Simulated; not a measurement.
# CH₃K (SMILES [CH3][K]): functionals against CCSD(T) at one geometry

The atoms stand at a structure displaced at random from a GFN2-xTB minimum. How far do the functionals agree with CCSD(T) there?

Computed with an electronic-structure code, Gaussian basis. Level: single points in def2-TZVPP.

Correlated methods freeze the cores. The outer core shell of Li, Na, Mg and K is correlated. B3LYP uses VWN-RPA correlation.

## 1. The system as given

SMILES `[CH3][K]`, 5 atoms, charge 0, spin multiplicity 1.

Atoms are counted from 1 here; the program's logs count them from 0.

Bond lengths: C1–K2 2.911 Å, C1–H3 1.177 Å, C1–H4 1.076 Å, C1–H5 1.089 Å. Angles: K2–C1–H3 101.9°, K2–C1–H4 109.4°, K2–C1–H5 109.7°, H3–C1–H4 114.6°, H3–C1–H5 113.1°, H4–C1–H5 107.8°.

As a file:

```xyz
5
charge 0, multiplicity 1
C    -0.3487    0.0874   -0.1106
K     2.1616   -0.8578    1.0192
H    -1.1284   -0.2702    0.6959
H    -0.4851   -0.3417   -1.0878
H    -0.3163    1.1704   -0.2235
```

## 2. CCSD(T)/def2-TZVPP

run/in.yaml reads:

```yaml
crystal:
  periodic: [false, false, false]
  atoms:
    - {symbol: C, position_ang: [-0.348700, 0.087400, -0.110600]}
    - {symbol: K, position_ang: [2.161600, -0.857800, 1.019200]}
    - {symbol: H, position_ang: [-1.128400, -0.270200, 0.695900]}
    - {symbol: H, position_ang: [-0.485100, -0.341700, -1.087800]}
    - {symbol: H, position_ang: [-0.316300, 1.170400, -0.223500]}
basis:
  gaussian: {orbitals: def2-TZVPP}
correlation: {method: ccsd_t}
output: {forces: true}
```

The command line of these runs was not kept.

What it wrote, cut to the lines that bear on the results:

```text
Functional definition: HF
  name "HF"
  cite "Fock, Z. Phys. 61, 126 (1930) doi:10.1007/BF01340294"
  parent pbe
[...]
738 factors; integrals over basis functions are off by at most 9.3e-4 eV
[...]
mean field -17380.40692517 eV, -638.7181736372 hartree, gradient 8.6e-6 eV, S^2 0.000000; 0 other end points of the search recorded, 0 dependent functions left out
6 core orbitals not correlated: weight in the atoms' cores, before any rotation towards them, 1.000 or more for the frozen orbitals, at most 0.000 for the correlated occupied ones
reference -17380.40692517 eV, -638.7181736372 hartree; 8, 8 occupied and 92, 92 virtual orbitals, 738 factors
second order -9.95320661 eV of doubles, -0.00000000 eV of singles
cycle   1  -10.43221909 eV  change   -4.8e-1 eV  update   6.9e-2
[...]
cycle  13  -10.67182617 eV  change   -4.7e-6 eV  update   2.9e-6
perturbative correction -0.30775717 eV, -0.0113098672 hartree
[...]
Total energy: -17391.38650851 eV, -639.1216658825 hartree
Atom 0 at    -0.348700     0.087400    -0.110600 Å, force    -0.252496    -0.597453     2.003324 eV/Å
Atom 1 at     2.161600    -0.857800     1.019200 Å, force    -0.398006     0.165648    -0.200674 eV/Å
Atom 2 at    -1.128400    -0.270200     0.695900 Å, force     1.228284     0.782609    -1.768659 eV/Å
Atom 3 at    -0.485100    -0.341700    -1.087800 Å, force    -0.371768    -0.468689    -0.315904 eV/Å
Atom 4 at    -0.316300     1.170400    -0.223500 Å, force    -0.206013     0.117884     0.281914 eV/Å
Dipole moment:     1.435993    -0.557028     0.666209 e Å
```

Wall time 11 s (4 threads, shared host); peak memory 0.65 GiB.

## 3. PBE0-D4/def2-TZVPP

run/in.yaml: that of step 2 with these lines changed.

```diff
@@ -10,3 +10,3 @@
   gaussian: {orbitals: def2-TZVPP}
-correlation: {method: ccsd_t}
-output: {forces: true}
+hamiltonian: {xc: pbe0, dispersion: d4}
+output: {forces: true, orbitals: {seedname: orbitals}}
```

What it wrote, cut to the lines that bear on the results:

```text
Functional definition: PBE0
  name "PBE0"
  cite "Adamo & Barone, J. Chem. Phys. 110, 6158 (1999) doi:10.1063/1.478522"
  cite "Perdew, Burke & Ernzerhof, Phys. Rev. Lett. 77, 3865 (1996) doi:10.1103/PhysRevLett.77.3865"
[... 1 set-up line as earlier in the session ...]
[...]
711 factors; their error is unknown
[...]
mean field -17403.64453433 eV, -639.5721400228 hartree, gradient 2.5e-5 eV, S^2 0.000000; 0 other end points of the search recorded, 0 dependent functions left out
[...]
reference -17403.64456200 eV, -639.5721410395 hartree; 14, 14 occupied and 92, 92 virtual orbitals, 711 factors
Total energy: -17403.69021054 eV, -639.5738185924 hartree
Atom 0 at    -0.348700     0.087400    -0.110600 Å, force    -0.289078    -0.610338     2.038288 eV/Å
Atom 1 at     2.161600    -0.857800     1.019200 Å, force    -0.431960     0.178532    -0.216347 eV/Å
Atom 2 at    -1.128400    -0.270200     0.695900 Å, force     1.264409     0.786897    -1.781476 eV/Å
Atom 3 at    -0.485100    -0.341700    -1.087800 Å, force    -0.353677    -0.470028    -0.320712 eV/Å
Atom 4 at    -0.316300     1.170400    -0.223500 Å, force    -0.189694     0.114937     0.280248 eV/Å
Dipole moment:     1.388686    -0.536708     0.641824 e Å
```

Run time: 0.91 s. Hardware: 4 threads, shared host; peak memory 0.16 GiB.

## 4. wB97M-V/def2-TZVPP

run/in.yaml: that of step 3 with these lines changed.

```diff
@@ -10,3 +10,3 @@
   gaussian: {orbitals: def2-TZVPP}
-hamiltonian: {xc: pbe0, dispersion: d4}
-output: {forces: true, orbitals: {seedname: orbitals}}
+hamiltonian: {xc: {name: wB97M-V}}
+output: {forces: true}
```

What it wrote, cut to the lines that bear on the results:

```text
Functional definition: wB97M-V
  name "wB97M-V"
  cite "Mardirossian & Head-Gordon, J. Chem. Phys. 144, 214110 (2016) doi:10.1063/1.4952647"
  cite "Becke, J. Chem. Phys. 107, 8554 (1997) doi:10.1063/1.475007"
  cite "Vydrov & Van Voorhis, J. Chem. Phys. 133, 244103 (2010) doi:10.1063/1.3521275"
  # Of w^i u^j: cxij and so on, Table III.
[...]
  gx(w, u) = 1 - cx + cx01*u + cx10*w
  gss(w, u) = css00 + css04*u^4 + css10*w + css20*w^2 + css43*w^4*u^3
  gos(w, u) = cos00 + cos10*w + (cos20 + cos21*u)*w^2 + (cos60 + cos61*u)*w^6
[...]
      + integral(e_c_pw_mod_opposite_spin*gos(b97_w_opposite, b97_u_opposite)) + vv10(b, c)
682 factors; their error is unknown
203 factors; integrals over basis functions are off by at most 3.5e-5 eV
[...]
mean field -17408.20951832 eV, -639.7399000899 hartree, gradient 5.2e-5 eV, S^2 0.000000; 0 other end points of the search recorded, 0 dependent functions left out
[...]
reference -17408.20956414 eV, -639.7399017740 hartree; 14, 14 occupied and 92, 92 virtual orbitals, 682 factors
Total energy: -17408.20956414 eV, -639.7399017740 hartree
Atom 0 at    -0.348700     0.087400    -0.110600 Å, force    -0.140526    -0.638634     2.045783 eV/Å
Atom 1 at     2.161600    -0.857800     1.019200 Å, force    -0.470185     0.192835    -0.233196 eV/Å
Atom 2 at    -1.128400    -0.270200     0.695900 Å, force     1.240290     0.811434    -1.819904 eV/Å
Atom 3 at    -0.485100    -0.341700    -1.087800 Å, force    -0.391142    -0.420319    -0.263019 eV/Å
Atom 4 at    -0.316300     1.170400    -0.223500 Å, force    -0.238437     0.054684     0.270336 eV/Å
Dipole moment:     1.532197    -0.589686     0.703763 e Å
```

It took 3.2 s on 4 threads, shared host; peak memory 0.25 GiB.

## 5. r2SCAN-D4/def2-TZVPP

run/in.yaml: that of step 4 with these lines changed.

```diff
@@ -10,3 +10,3 @@
   gaussian: {orbitals: def2-TZVPP}
-hamiltonian: {xc: {name: wB97M-V}}
+hamiltonian: {xc: r2scan, dispersion: d4}
 output: {forces: true}
```

The log in run was not kept; the run's report gives a total energy of -17407.981839 eV.

Run time: 1.8 s. Hardware: 4 threads, shared host; peak memory 0.14 GiB.

## 6. PBE-D4/def2-TZVPP

run/in.yaml: that of step 5 with these lines changed.

```diff
@@ -10,3 +10,3 @@
   gaussian: {orbitals: def2-TZVPP}
-hamiltonian: {xc: r2scan, dispersion: d4}
+hamiltonian: {xc: pbe, dispersion: d4}
 output: {forces: true}
```

The log in run was not kept; the run's report gives a total energy of -17402.325291 eV.

Run time: 0.85 s. Hardware: 4 threads, shared host; peak memory 0.12 GiB.

## 7. B3LYP-D4/def2-TZVPP

run/in.yaml: that of step 6 with these lines changed.

```diff
@@ -10,3 +10,3 @@
   gaussian: {orbitals: def2-TZVPP}
-hamiltonian: {xc: pbe, dispersion: d4}
+hamiltonian: {xc: {name: B3LYP}, dispersion: d4}
 output: {forces: true}
```

The log in run was not kept; the run's report gives a total energy of -17410.476734 eV.

Run time: 1 s. Hardware: 4 threads, shared host; peak memory 0.16 GiB.

## 8. BLYP-D4/def2-TZVPP

run/in.yaml: that of step 7 with these lines changed.

```diff
@@ -10,3 +10,3 @@
   gaussian: {orbitals: def2-TZVPP}
-hamiltonian: {xc: {name: B3LYP}, dispersion: d4}
+hamiltonian: {xc: {name: BLYP}, dispersion: d4}
 output: {forces: true}
```

What it wrote, cut to the lines that bear on the results:

```text
Functional definition: BLYP
  name "BLYP"
  cite "Becke, Phys. Rev. A 38, 3098 (1988) doi:10.1103/PhysRevA.38.3098"
  cite "Lee, Yang & Parr, Phys. Rev. B 37, 785 (1988) doi:10.1103/PhysRevB.37.785"
[...]
682 factors; their error is unknown
[...]
mean field -17409.18272404 eV, -639.7756647404 hartree, gradient 1.4e-5 eV, S^2 0.000000; 1 other end points of the search recorded, 0 dependent functions left out
[...]
reference -17409.18302183 eV, -639.7756756841 hartree; 14, 14 occupied and 92, 92 virtual orbitals, 682 factors
Total energy: -17409.30557041 eV, -639.7801792614 hartree
Atom 0 at    -0.348700     0.087400    -0.110600 Å, force    -0.504337    -0.506747     1.869690 eV/Å
Atom 1 at     2.161600    -0.857800     1.019200 Å, force    -0.272800     0.119101    -0.146064 eV/Å
Atom 2 at    -1.128400    -0.270200     0.695900 Å, force     1.174112     0.686698    -1.581672 eV/Å
Atom 3 at    -0.485100    -0.341700    -1.087800 Å, force    -0.290190    -0.550871    -0.428765 eV/Å
Atom 4 at    -0.316300     1.170400    -0.223500 Å, force    -0.106786     0.251819     0.286810 eV/Å
Dipole moment:     1.114885    -0.432139     0.516769 e Å
```

It took 0.95 s on 4 threads, shared host; peak memory 0.12 GiB.

## 9. Side by side

```
   method  RMS force component (eV/Å)  RMS error against CCSD(T) (eV/Å)  angle to CCSD(T) forces (°)  dipole (D)
  CCSD(T)                       0.837                         reference                    reference        8.06
  PBE0-D4                       0.850                             0.021                          1.1        7.79
  wB97M-V                       0.855                             0.050                          3.1        8.58
r2SCAN-D4                       0.836                             0.009                          0.6        7.73
   PBE-D4                       0.815                             0.103                          7.0        6.61
 B3LYP-D4                       0.820                             0.064                          4.3        7.27
  BLYP-D4                       0.783                             0.119                          7.5        6.26
```

Energy less the free neutral atoms in their ground states at the same level (atoms from separate runs):

Differences are taken before rounding.

```
      method                    rung  energy less atoms (eV)  from CCSD(T) (eV)
      PBE-D4                     GGA                 -14.641             -0.620
     BLYP-D4                     GGA                 -14.524             -0.503
   r2SCAN-D4                meta-GGA                 -14.379             -0.358
     PBE0-D4                  hybrid                 -14.326             -0.305
    B3LYP-D4                  hybrid                 -14.478             -0.458
     wB97M-V  range-separated hybrid                 -14.474             -0.453
Hartree-Fock            wavefunction                 -10.148             +3.873
         MP2            wavefunction                 -13.975             +0.046
        CCSD            wavefunction                 -13.825             +0.196
     CCSD(T)            wavefunction                 -14.021                  0
```

Cost and force error (times from a shared host):

```
   method    time  RMS force error (eV/Å)
  CCSD(T)    11 s                       0
  PBE0-D4  0.91 s                   0.021
  wB97M-V   3.2 s                   0.050
r2SCAN-D4   1.8 s                   0.009
   PBE-D4  0.85 s                   0.103
 B3LYP-D4     1 s                   0.064
  BLYP-D4  0.95 s                   0.119
```

## 10. What came out

```
                                  quantity                                                                                            value
energy less free atoms, CCSD(T)/def2-TZVPP                                                                                       -14.021 eV
                       RMS force component                                                             0.783 to 0.855 eV/Å over the methods
                           RMS force error  PBE0-D4 0.021, wB97M-V 0.050, r2SCAN-D4 0.009, PBE-D4 0.103, B3LYP-D4 0.064, BLYP-D4 0.119 eV/Å
                    HOMO and LUMO, PBE0-D4                                                                               -3.59 and -1.24 eV
                             T1 diagnostic                                                                                            0.020
```

In words: Against CCSD(T) the functionals' energies less atoms differ by -0.620 to -0.305 eV, PBE-D4 by -0.620 eV. CCSD(T) in triple zeta still lacks some correlation energy of the bonds, so part of these gaps is its own basis error and they don't rank the functionals. The forces of r2SCAN-D4 come nearest to CCSD(T), those of BLYP-D4 are farthest. Frozen-core CCSD(T) forces in triple zeta carry basis errors of their own, and this is one geometry, so small gaps rank nothing.
